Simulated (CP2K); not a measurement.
# r2SCAN/TZV2P-MOLOPT-SCAN-GTH (core potential) run of IBr (iodine monobromide)

What is the vertical singlet–triplet gap of IBr (iodine monobromide) at r2SCAN/TZV2P-MOLOPT-SCAN-GTH (core potential)? 

Program for the calculation: CP2K 2026.2.

4 further runs of the same task are left out: 2 that didn't finish, 2 set aside as unsound or not needed.

**Experimental background.**

NIST CCCBDB quotes, for the gas: dipole moment 0.74 D.

The results are compared with them further down.

## Step 1: Starting point

IBr: 2 atoms, total charge 0, spin state singlet. SMILES: `BrI`. Geometry: relaxed at PBE0-D4/def2-TZVP.

Bond lengths: Br1–I2 2.464 Å.

## Step 2: A single-point energy at r2SCAN/TZV2P-MOLOPT-SCAN-GTH (core potential)

molecule.xyz reads:

```xyz
2

Br     0.000000     0.000000    -0.002890
I      0.000000     0.000000     2.460860
```

mol.inp reads:

```
&GLOBAL
   PROJECT_NAME mol
   RUN_TYPE ENERGY
   PRINT_LEVEL MEDIUM
&END GLOBAL

&FORCE_EVAL
   METHOD QUICKSTEP
   &DFT
      BASIS_SET_FILE_NAME BASIS_MOLOPT_UZH
      POTENTIAL_FILE_NAME POTENTIAL_UZH
      CHARGE 0
      MULTIPLICITY 1
      # Quickstep
      &QS
         METHOD GPW
         EPS_DEFAULT 1.0E-10
      &END QS
      # plane-wave cutoff in Ry
      &MGRID
         CUTOFF 550
         REL_CUTOFF 50
         NGRIDS 4
      &END MGRID
      # cluster boundary conditions
      &POISSON
         PERIODIC NONE
         POISSON_SOLVER MULTIPOLE
      &END POISSON
      # self-consistent field
      &SCF
         SCF_GUESS ATOMIC
         EPS_SCF 1.0E-06
         MAX_SCF 80
         ADDED_MOS 10
         &DIAGONALIZATION
            ALGORITHM STANDARD
         &END DIAGONALIZATION
         &MIXING
            METHOD PULAY_MIXING
            ALPHA 0.3
            NBUFFER 8
         &END MIXING
      &END SCF
      # exchange and correlation
      &XC
         &XC_FUNCTIONAL
            &MGGA_X_R2SCAN
            &END MGGA_X_R2SCAN
            &MGGA_C_R2SCAN
            &END MGGA_C_R2SCAN
         &END XC_FUNCTIONAL
      &END XC
      # extra output
      &PRINT
         &MOMENTS
            PERIODIC F
            REFERENCE COM
            MAX_MOMENT 1
         &END MOMENTS
         &MO ON
            ENERGIES T
            OCCUPATION_NUMBERS T
            NDIGITS 6
            &EACH
               QS_SCF 0
            &END EACH
            ADD_LAST NUMERIC
         &END MO
         &HIRSHFELD OFF
         &END HIRSHFELD
      &END PRINT
   &END DFT
   &SUBSYS
      &CELL
         ABC [angstrom] 7 7 9.5
         PERIODIC NONE
      &END CELL
      &TOPOLOGY
         COORD_FILE_NAME molecule.xyz
         COORD_FILE_FORMAT XYZ
         &CENTER_COORDINATES
         &END CENTER_COORDINATES
      &END TOPOLOGY
      &KIND Br
         BASIS_SET TZV2P-MOLOPT-SCAN-GTH-q7
         POTENTIAL GTH-SCAN-q7
      &END KIND
      &KIND I
         BASIS_SET TZV2P-MOLOPT-SCAN-GTH-q7
         POTENTIAL GTH-SCAN-q7
      &END KIND
   &END SUBSYS
&END FORCE_EVAL
```

On the command line:

```bash
$ OMP_NUM_THREADS=1 cp2k.psmp -i mol.inp > mol.out 2>&1
```

Output:

```text
CP2K| version string:                                       CP2K version 2026.2
[...]
 GLOBAL| Method name                                                        CP2K
[...]
 GLOBAL| Run type                                                         ENERGY
[...]
 DFT| Spin restricted Kohn-Sham (RKS) calculation                            RKS
 DFT| Multiplicity                                                             1
[...]
 DFT| Charge                                                                   0
[...]
 FUNCTIONAL| MGGA_X_R2SCAN:
[...]
 FUNCTIONAL| MGGA_C_R2SCAN:
[...]
 QS| Method:                                                                 GPW
[...]
 QS| Density cutoff [a.u.]:                                                275.0
[...]
 QS| Relative density cutoff [a.u.]:                                        25.0
[...]
                             - Atoms:                                          2
[...]
                             - Spherical basis functions:                     58
[...]
 Number of electrons:                                                         14
[...]
     1 NoMix/Diag. 0.30E+00    1.0     1.00638032       -24.9927187179 -2.50E+01
[...]
    15 Pulay/Diag. 0.30E+00    1.2     0.00000015       -24.9506851750  4.73E-07
  *** SCF run converged in    15 steps ***
[...]
  Overlap energy of the core charge distribution:               0.00000000456550
  Self energy of the core charge distribution:                -52.71804240485173
  Core Hamiltonian energy:                                     11.18597159703008
  Hartree energy:                                              21.43423051954453
  Exchange-correlation energy:                                 -4.85284489124555
  Total energy:                                               -24.95068517495717
[...]
                     Mulliken Population Analysis
 #  Atom  Element  Kind  Atomic population                           Net charge
       1     Br       1          7.067081                             -0.067081
       2     I        2          6.932919                              0.067081
 # Total charge                             14.000000                  0.000000
[...]
  Dipole moment [Debye]
    X=  0.1036535E-09 Y=  0.1135530E-09 Z=  0.6232421E+00  Total=      0.6232421
 ENERGY| Total FORCE_EVAL ( QS ) energy [hartree]            -24.950685174957172
[...]
```

It took 19 s on 1 thread of Arm Neoverse V2, shared host; peak memory 1 GiB.

## Step 3: The triplet at the same level

job.inp reads:

```
&GLOBAL
   PROJECT_NAME job
   RUN_TYPE ENERGY
   PRINT_LEVEL MEDIUM
&END

&FORCE_EVAL
   METHOD QS
   &DFT
      BASIS_SET_FILE_NAME BASIS_MOLOPT_UZH
      POTENTIAL_FILE_NAME POTENTIAL_UZH
      MULTIPLICITY 3
      UKS T
      &QS
         METHOD GPW
         EPS_DEFAULT 1.0E-10
      &END
      ! plane-wave cutoff in Ry
      &MGRID
         CUTOFF 550
         REL_CUTOFF 50
         NGRIDS 4
      &END
      &POISSON
         PERIODIC NONE
         POISSON_SOLVER MULTIPOLE
      &END
      ! SCF settings
      &SCF
         SCF_GUESS ATOMIC
         EPS_SCF 1.0E-06
         MAX_SCF 40
         &OT
            MINIMIZER CG
            PRECONDITIONER FULL_ALL
         &END
         &OUTER_SCF
            EPS_SCF 1.0E-06
            MAX_SCF 8
         &END
      &END
      ! exchange and correlation
      &XC
         &XC_FUNCTIONAL
            &MGGA_X_R2SCAN
            &END
            &MGGA_C_R2SCAN
            &END
         &END
      &END
      &PRINT
         &MOMENTS
            PERIODIC F
            REFERENCE COM
            MAX_MOMENT 1
         &END
         &MO_CUBES
            NLUMO 3
            NHOMO -1
            WRITE_CUBE F
         &END
         &HIRSHFELD OFF
         &END
      &END
   &END
   ! structure
   &SUBSYS
      &CELL
         ABC 7 7 9.5
         PERIODIC NONE
      &END
      &COORD
         Br     3.500000     3.500000     3.518125
         I      3.500000     3.500000     5.981875
      &END
      &KIND Br
         BASIS_SET TZV2P-MOLOPT-SCAN-GTH-q7
         POTENTIAL GTH-SCAN-q7
      &END
      &KIND I
         BASIS_SET TZV2P-MOLOPT-SCAN-GTH-q7
         POTENTIAL GTH-SCAN-q7
      &END
   &END
&END
```

On the command line:

```bash
$ OMP_NUM_THREADS=1 cp2k.psmp job.inp > job.out
```

Output:

```text
CP2K| version string:                                       CP2K version 2026.2
[...]
 GLOBAL| Method name                                                        CP2K
[...]
 GLOBAL| Run type                                                         ENERGY
[...]
 DFT| Spin unrestricted (spin-polarized) Kohn-Sham calculation               UKS
 DFT| Multiplicity                                                             3
[...]
 DFT| Charge                                                                   0
[...]
 FUNCTIONAL| MGGA_X_R2SCAN:
[...]
 FUNCTIONAL| MGGA_C_R2SCAN:
[...]
 QS| Method:                                                                 GPW
[...]
 QS| Density cutoff [a.u.]:                                                275.0
[...]
 QS| Relative density cutoff [a.u.]:                                        25.0
[...]
                             - Atoms:                                          2
[...]
                             - Spherical basis functions:                     58
[...]
 Number of electrons:                                                          8
[...]
     1 OT CG       0.15E+00    2.0     0.04082465       -24.6505934495 -2.47E+01
[...]
    11 OT CG       0.41E+00    2.3     0.00000070       -24.8862476883 -2.12E-10
  *** SCF run converged in    11 steps ***
[...]
  Overlap energy of the core charge distribution:               0.00000000456550
  Self energy of the core charge distribution:                -52.71804240485173
  Core Hamiltonian energy:                                     11.33679012449850
  Hartree energy:                                              21.36662142738802
  Exchange-correlation energy:                                 -4.87161683988840
  Total energy:                                               -24.88624768828812
[...]
                     Mulliken Population Analysis
 #  Atom  Element  Kind  Atomic population (alpha,beta) Net charge  Spin moment
       1     Br       1         3.940637     3.127889    -0.068526     0.812748
       2     I        2         4.059363     2.872111     0.068526     1.187252
 # Total charge and spin        8.000000     6.000000     0.000000     2.000000
[...]
  Dipole moment [Debye]
    X=  0.2383959E-04 Y= -0.1290014E-04 Z=  0.8392022E+00  Total=      0.8392022
[...]
 WARNING : did not converge in ot_eigensolver
 number of iterations          299  exceeded maximum
 current gradient / target gradient   1.8802726696504914E-004  /    1.0000000000000001E-005
[...]
 HOMO - LUMO gap [eV] :    0.287739
 ENERGY| Total FORCE_EVAL ( QS ) energy [hartree]            -24.886247688288115
[...]
```

Wall time 3 min (1 thread of Arm Neoverse V2, shared host); peak memory 0.83 GiB.

## Step 4: Outcome

At r2SCAN/TZV2P-MOLOPT-SCAN-GTH (core potential):

| quantity | value |
| --- | --- |
| singlet: total energy | -24.95069 Eh |
| singlet: dipole moment | 0.62 D |
| singlet: HOMO energy | -6.50 eV |
| singlet: LUMO energy | -4.20 eV |
| singlet: HOMO–LUMO gap | 2.30 eV |
| triplet: total energy | -24.88625 Eh |
| triplet: dipole moment | 0.84 D |
| triplet: HOMO energy (highest over α and β) | -4.74 eV |
| triplet: ⟨S²⟩ | 2.007 |
| vertical energy of the triplet above the singlet | 1.753 eV |

In words: At this shape the triplet lies 1.75 eV (40 kcal/mol) above the singlet. At r2SCAN/TZV2P-MOLOPT-SCAN-GTH: The measured dipole moment is 0.74 D (NIST CCCBDB); the computed value is 0.12 D (16 %) too low.
